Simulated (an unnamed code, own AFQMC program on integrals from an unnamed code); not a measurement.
# The gallium atom (doublet): quantum Monte Carlo beside coupled cluster, def2-SVP

How near does AFQMC come to the top of the ladder for the gallium atom (doublet)?

The runs use the unnamed code, Gaussian basis, and an in-house AFQMC program on its integrals; all values are calculated; def2-SVP, frozen cores.

Plan: Full CI; PBE (unrestricted); r2SCAN (unrestricted); PBE0 (unrestricted); B3LYP (unrestricted); wB97M-V (unrestricted); B2PLYP (unrestricted); CCSD(T) on UHF; Full CI; Full CI (quartet); Phaseless AFQMC, CISD trial on UHF; Phaseless AFQMC, single-determinant trial on UHF; Free-projection AFQMC, CISD trial on UHF.

## Step 1: The atom

A free atom, in its lowest state of this spin that the program finds. No spin-orbit coupling is included. The filled d shell of Ga may be among the frozen orbitals whatever the setting's name suggests; the logs give the count.

1 atom, charge 0, spin multiplicity 2.

## Step 2: Full CI

in.yaml reads:

```yaml
crystal:
  periodic: [false, false, false]
  atoms:
    - {symbol: Ga, position_ang: [0.000000, 0.000000, 0.000000]}
basis:
  gaussian: {orbitals: def2-SVP}
magnetization: {spin_polarized: false, initial_magnetization: 1}
correlation: {method: fci, electrons: outside_noble_gas}
```

Started as:

```
dft run in.yaml --threads 1 --pin off --events-out ev --progress --plain --max-ram 24576MiB --backend cuda --devices 0, --max-vram 18GiB
```

Log:

```text
Functional definition: HF
  name "HF"
  cite "Fock, Z. Phys. 61, 126 (1930) doi:10.1007/BF01340294"
  parent pbe
  exchange = exact_x
  correlation = 0
300 factors; integrals over basis functions are off by at most 3.8e-8 eV
mean field evaluation 1: about -52326.6123 eV, gradient 2.2e0 eV
mean field evaluation 2: about -52326.6123 eV, gradient 2.2e0 eV
mean field evaluation 4: about -52326.7154 eV, gradient 5.0e-1 eV
mean field evaluation 8: about -52326.7158 eV, gradient 2.6e-4 eV
mean field evaluation 16: about -52326.7158 eV, gradient 6.2e-4 eV
mean field evaluation 32: about -52326.7158 eV, gradient 5.0e-5 eV
mean field -52326.71577664 eV, -1922.9713364697 hartree, gradient 1.6e-6 eV, S^2 0.750000; 3 other end points of the search recorded, 0 dependent functions left out
14 core orbitals not correlated: weight in the atoms' cores, before any rotation towards them, 1.000 or more for the frozen orbitals, at most 0.000 for the correlated occupied ones
reference -52326.71577664 eV, -1922.9713364697 hartree; 2, 1 occupied and 16, 17 virtual orbitals, 300 factors
state -52327.98969302 eV, -1923.0181520331 hartree
Total energy: -52327.98969302 eV, -1923.0181520331 hartree
```

It took 14 s on 1 × NVIDIA H100 80GB HBM3 with 1 thread of AMD EPYC 7R13 (Zen 3), shared host; peak host memory 1.5 GiB.

From the report: 346 determinants, symmetry B3u.

## Step 3: PBE (unrestricted)

in.yaml reads:

```yaml
crystal:
  periodic: [false, false, false]
  atoms:
    - {symbol: Ga, position_ang: [0.000000, 0.000000, 0.000000]}
basis:
  gaussian: {orbitals: def2-SVP}
magnetization: {spin_polarized: true, initial_magnetization: 1}
hamiltonian: {xc: {name: PBE}}
output: {orbitals: {seedname: orbitals}}
```

Started as:

```
dft run in.yaml --threads 1 --pin off --events-out ev --progress --plain --max-ram 8192MiB --backend cpu
```

Log:

```text
Functional definition: PBE
  name "PBE"
  cite "Perdew, Burke & Ernzerhof, Phys. Rev. Lett. 77, 3865 (1996) doi:10.1103/PhysRevLett.77.3865"
  parent pbe
  parameter kappa = 0.804
  parameter beta = 0.06672455060314922
  exchange = pbe_x(kappa = kappa, mu = beta*pi^2/3)
  correlation = pbe_c(beta = beta)
294 factors; their error is unknown
mean field evaluation 1: about -52361.7481 eV, gradient 1.3e1 eV
mean field evaluation 2: about -52361.5005 eV, gradient 1.7e1 eV
mean field evaluation 4: about -52362.0532 eV, gradient 9.0e-2 eV
mean field evaluation 8: about -52361.9971 eV, gradient 4.1e-4 eV
mean field evaluation 16: about -52361.9971 eV, gradient 1.7e-5 eV
mean field -52361.99709881 eV, -1924.2679011449 hartree, gradient 1.5e-5 eV, S^2 0.752012; 3 other end points of the search recorded, 0 dependent functions left out
reference -52361.99712339 eV, -1924.2679020482 hartree; 16, 15 occupied and 16, 17 virtual orbitals, 294 factors
Total energy: -52361.99712339 eV, -1924.2679020482 hartree
```

Run time: 0.76 s. Hardware: 1 thread of AMD EPYC 7R13 (Zen 3), shared host; peak memory 1.5 GiB.

From the report: ⟨S²⟩ of the determinant 0.752 (pure doublet: 0.75).

## Step 4: r2SCAN (unrestricted)

Changes to in.yaml since step 3:

```diff
@@ -7,3 +7,2 @@
 magnetization: {spin_polarized: true, initial_magnetization: 1}
-hamiltonian: {xc: {name: PBE}}
-output: {orbitals: {seedname: orbitals}}
+hamiltonian: {xc: {name: r2SCAN}}
```

Same command.

Log, cut to the lines that bear on the results:

```text
Functional definition: r2SCAN
  name "r2SCAN"
  cite "Furness, Kaplan, Ning, Perdew & Sun, J. Phys. Chem. Lett. 11, 8208 (2020) doi:10.1021/acs.jpclett.0c02405"
  cite "Furness, Kaplan, Ning, Perdew & Sun, J. Phys. Chem. Lett. 11, 9248 (2020) doi:10.1021/acs.jpclett.0c03077"
  parent r2scan
[...]
294 factors; their error is unknown
[...]
mean field -52369.59392771 eV, -1924.5470794575 hartree, gradient 3.5e-5 eV, S^2 0.754869; 8 other end points of the search recorded, 0 dependent functions left out
reference -52369.59393897 eV, -1924.5470798714 hartree; 16, 15 occupied and 16, 17 virtual orbitals, 294 factors
Total energy: -52369.59393897 eV, -1924.5470798714 hartree
```

Wall time 3.5 s (1 thread of AMD EPYC 7R13 (Zen 3), shared host); peak memory 1.5 GiB.

From the report: ⟨S²⟩ of the determinant 0.755 (pure doublet: 0.75).

## Step 5: PBE0 (unrestricted)

Changes to in.yaml since step 4:

```diff
@@ -7,2 +7,3 @@
 magnetization: {spin_polarized: true, initial_magnetization: 1}
-hamiltonian: {xc: {name: r2SCAN}}
+hamiltonian: {xc: {name: PBE0}}
+output: {orbitals: {seedname: orbitals}}
```

Launched as before.

Log:

```text
Functional definition: PBE0
  name "PBE0"
  cite "Adamo & Barone, J. Chem. Phys. 110, 6158 (1999) doi:10.1063/1.478522"
  cite "Perdew, Burke & Ernzerhof, Phys. Rev. Lett. 77, 3865 (1996) doi:10.1103/PhysRevLett.77.3865"
  parent pbe
  parameter a = 0.25
  parameter kappa = 0.804
  parameter beta = 0.06672455060314922
  exchange = (1 - a)*pbe_x(kappa = kappa, mu = beta*pi^2/3) + a*exact_x
  correlation = pbe_c(beta = beta)
221 factors; integrals over basis functions are off by at most 5.4e-4 eV
mean field evaluation 1: about -52362.9173 eV, gradient 6.7e0 eV
mean field evaluation 2: about -52362.9212 eV, gradient 7.4e0 eV
mean field evaluation 4: about -52363.0207 eV, gradient 4.7e-2 eV
mean field evaluation 8: about -52363.0207 eV, gradient 2.4e-4 eV
mean field -52363.02065857 eV, -1924.3055162722 hartree, gradient 2.1e-5 eV, S^2 0.753056; 0 other end points of the search recorded, 0 dependent functions left out
reference -52363.02067675 eV, -1924.3055169405 hartree; 16, 15 occupied and 16, 17 virtual orbitals, 221 factors
Total energy: -52363.02067675 eV, -1924.3055169405 hartree
```

Run time: 0.58 s. Hardware: 1 thread of AMD EPYC 7R13 (Zen 3), shared host; peak memory 1.5 GiB.

From the report: ⟨S²⟩ of the determinant 0.753 (pure doublet: 0.75).

## Step 6: B3LYP (unrestricted)

Changes to in.yaml since step 5:

```diff
@@ -7,3 +7,2 @@
 magnetization: {spin_polarized: true, initial_magnetization: 1}
-hamiltonian: {xc: {name: PBE0}}
-output: {orbitals: {seedname: orbitals}}
+hamiltonian: {xc: {name: B3LYP}}
```

The command is unchanged.

Log, cut to the lines that bear on the results:

```text
Functional definition: B3LYP
  name "B3LYP"
  cite "Stephens, Devlin, Chabalowski & Frisch, J. Phys. Chem. 98, 11623 (1994) doi:10.1021/j100096a001"
  cite "Becke, Phys. Rev. A 38, 3098 (1988) doi:10.1103/PhysRevA.38.3098"
  cite "Lee, Yang & Parr, Phys. Rev. B 37, 785 (1988) doi:10.1103/PhysRevB.37.785"
  cite "Vosko, Wilk & Nusair, Can. J. Phys. 58, 1200 (1980) doi:10.1139/p80-159"
[...]
221 factors; integrals over basis functions are off by at most 5.4e-4 eV
[...]
mean field -52371.40113426 eV, -1924.6134930735 hartree, gradient 1.3e-5 eV, S^2 0.751958; 1 other end points of the search recorded, 0 dependent functions left out
reference -52371.40127879 eV, -1924.6134983849 hartree; 16, 15 occupied and 16, 17 virtual orbitals, 221 factors
Total energy: -52371.40127879 eV, -1924.6134983849 hartree
```

It took 0.89 s on 1 thread of AMD EPYC 7R13 (Zen 3), shared host; peak memory 1.5 GiB.

From the report: ⟨S²⟩ of the determinant 0.752 (pure doublet: 0.75).

## Step 7: wB97M-V (unrestricted)

Changes to in.yaml since step 6:

```diff
@@ -7,2 +7,3 @@
 magnetization: {spin_polarized: true, initial_magnetization: 1}
-hamiltonian: {xc: {name: B3LYP}}
+hamiltonian: {xc: {name: wB97M-V}}
+output: {orbitals: {seedname: orbitals}}
```

The command is unchanged.

Log, cut to the lines that bear on the results:

```text
Functional definition: wB97M-V
  name "wB97M-V"
  cite "Mardirossian & Head-Gordon, J. Chem. Phys. 144, 214110 (2016) doi:10.1063/1.4952647"
  cite "Becke, J. Chem. Phys. 107, 8554 (1997) doi:10.1063/1.475007"
  cite "Vydrov & Van Voorhis, J. Chem. Phys. 133, 244103 (2010) doi:10.1063/1.3521275"
  # Of w^i u^j: cxij and so on, Table III.
[...]
  gx(w, u) = 1 - cx + cx01*u + cx10*w
  gss(w, u) = css00 + css04*u^4 + css10*w + css20*w^2 + css43*w^4*u^3
  gos(w, u) = cos00 + cos10*w + (cos20 + cos21*u)*w^2 + (cos60 + cos61*u)*w^6
[...]
      + integral(e_c_pw_mod_opposite_spin*gos(b97_w_opposite, b97_u_opposite)) + vv10(b, c)
221 factors; integrals over basis functions are off by at most 5.4e-4 eV
55 factors; integrals over basis functions are off by at most 1.0e-4 eV
[...]
mean field -52367.20925518 eV, -1924.4594443587 hartree, gradient 1.2e-5 eV, S^2 0.752106; 0 other end points of the search recorded, 0 dependent functions left out
reference -52367.20928017 eV, -1924.4594452768 hartree; 16, 15 occupied and 16, 17 virtual orbitals, 221 factors
Total energy: -52367.20928017 eV, -1924.4594452768 hartree
```

It took 1.5 s on 1 thread of AMD EPYC 7R13 (Zen 3), shared host; peak memory 1.5 GiB.

From the report: ⟨S²⟩ of the determinant 0.752 (pure doublet: 0.75).

## Step 8: B2PLYP (unrestricted)

Changes to in.yaml since step 7:

```diff
@@ -7,3 +7,3 @@
 magnetization: {spin_polarized: true, initial_magnetization: 1}
-hamiltonian: {xc: {name: wB97M-V}}
-output: {orbitals: {seedname: orbitals}}
+hamiltonian: {xc: {name: B2PLYP}}
+correlation: {electrons: outside_noble_gas}
```

Launched as before.

Log, cut to the lines that bear on the results:

```text
Functional definition: B2PLYP
  name "B2PLYP"
  cite "Grimme, J. Chem. Phys. 124, 034108 (2006) doi:10.1063/1.2148954"
  cite "Becke, Phys. Rev. A 38, 3098 (1988) doi:10.1103/PhysRevA.38.3098"
  cite "Lee, Yang & Parr, Phys. Rev. B 37, 785 (1988) doi:10.1103/PhysRevB.37.785"
[...]
221 factors; integrals over basis functions are off by at most 5.4e-4 eV
[...]
mean field -52358.38482920 eV, -1924.1351526852 hartree, gradient 8.3e-6 eV, S^2 0.753970; 0 other end points of the search recorded, 0 dependent functions left out
14 core orbitals not correlated: weight in the atoms' cores, before any rotation towards them, 1.000 or more for the frozen orbitals, at most 0.000 for the correlated occupied ones
reference -52358.38491935 eV, -1924.1351559980 hartree; 2, 1 occupied and 16, 17 virtual orbitals, 221 factors
second order -1.04808530 eV of doubles, -0.00000000 eV of singles
Total energy: -52358.66790238 eV, -1924.1455554326 hartree
```

Wall time 0.67 s (1 thread of AMD EPYC 7R13 (Zen 3), shared host); peak memory 1.5 GiB.

From the report: ⟨S²⟩ of the determinant 0.754 (pure doublet: 0.75).

## Step 9: CCSD(T) on UHF

in.yaml reads:

```yaml
crystal:
  periodic: [false, false, false]
  atoms:
    - {symbol: Ga, position_ang: [0.000000, 0.000000, 0.000000]}
basis:
  gaussian: {orbitals: def2-SVP}
magnetization: {spin_polarized: true, initial_magnetization: 1}
correlation: {method: ccsd_t, electrons: outside_noble_gas, hamiltonian_folder: ham}
```

Started as:

```
dft run in.yaml --threads 1 --pin off --events-out ev --progress --plain --max-ram 24576MiB --backend cuda --devices 0, --max-vram 18GiB
```

Log, cut to the lines that bear on the results:

```text
Functional definition: HF
  name "HF"
  cite "Fock, Z. Phys. 61, 126 (1930) doi:10.1007/BF01340294"
  parent pbe
[...]
221 factors; integrals over basis functions are off by at most 5.4e-4 eV
[...]
mean field -52326.79192948 eV, -1922.9741350348 hartree, gradient 4.4e-6 eV, S^2 0.759264; 5 other end points of the search recorded, 0 dependent functions left out
14 core orbitals not correlated: weight in the atoms' cores, before any rotation towards them, 1.000 or more for the frozen orbitals, at most 0.000 for the correlated occupied ones
reference -52326.79192948 eV, -1922.9741350348 hartree; 2, 1 occupied and 16, 17 virtual orbitals, 221 factors
second order -0.79938973 eV of doubles, -0.00000000 eV of singles
cycle   1  -1.04204251 eV  change   -2.4e-1 eV  update   5.4e-2
[...]
cycle   9  -1.18088631 eV  change    7.7e-7 eV  update   1.7e-7
perturbative correction -0.01463242 eV, -0.0005377314 hartree
Total energy: -52327.98744820 eV, -1923.0180695377 hartree
```

Wall time 27 s (1 × NVIDIA H100 80GB HBM3 with 1 thread of AMD EPYC 7R13 (Zen 3), shared host); peak host memory 1.5 GiB.

From the report: ⟨S²⟩ of the determinant 0.759 (pure doublet: 0.75); correlation -1.1955 eV; T1 0.011; largest double amplitude 0.10.

This run also writes the integrals to the folder ham.

## Step 10: Full CI

in.yaml reads:

```yaml
hamiltonian:
  integrals:
    folder: ../ham
correlation: {method: fci}
```

The command is unchanged.

Log:

```text
Functional definition: HF
  name "HF"
  cite "Fock, Z. Phys. 61, 126 (1930) doi:10.1007/BF01340294"
  parent pbe
  exchange = exact_x
  correlation = 0
reference -52326.79192948 eV, -1922.9741350348 hartree; 2, 1 occupied and 16, 17 virtual orbitals, 221 factors
state -52327.99375877 eV, -1923.0183014466 hartree
Total energy: -52327.99375877 eV, -1923.0183014466 hartree
```

Run time: 5.5 s. Hardware: 1 × NVIDIA H100 80GB HBM3 with 1 thread of AMD EPYC 7R13 (Zen 3), shared host; peak host memory 1.5 GiB.

From the report: 346 determinants.

(Part 1 of 2 ends here.)
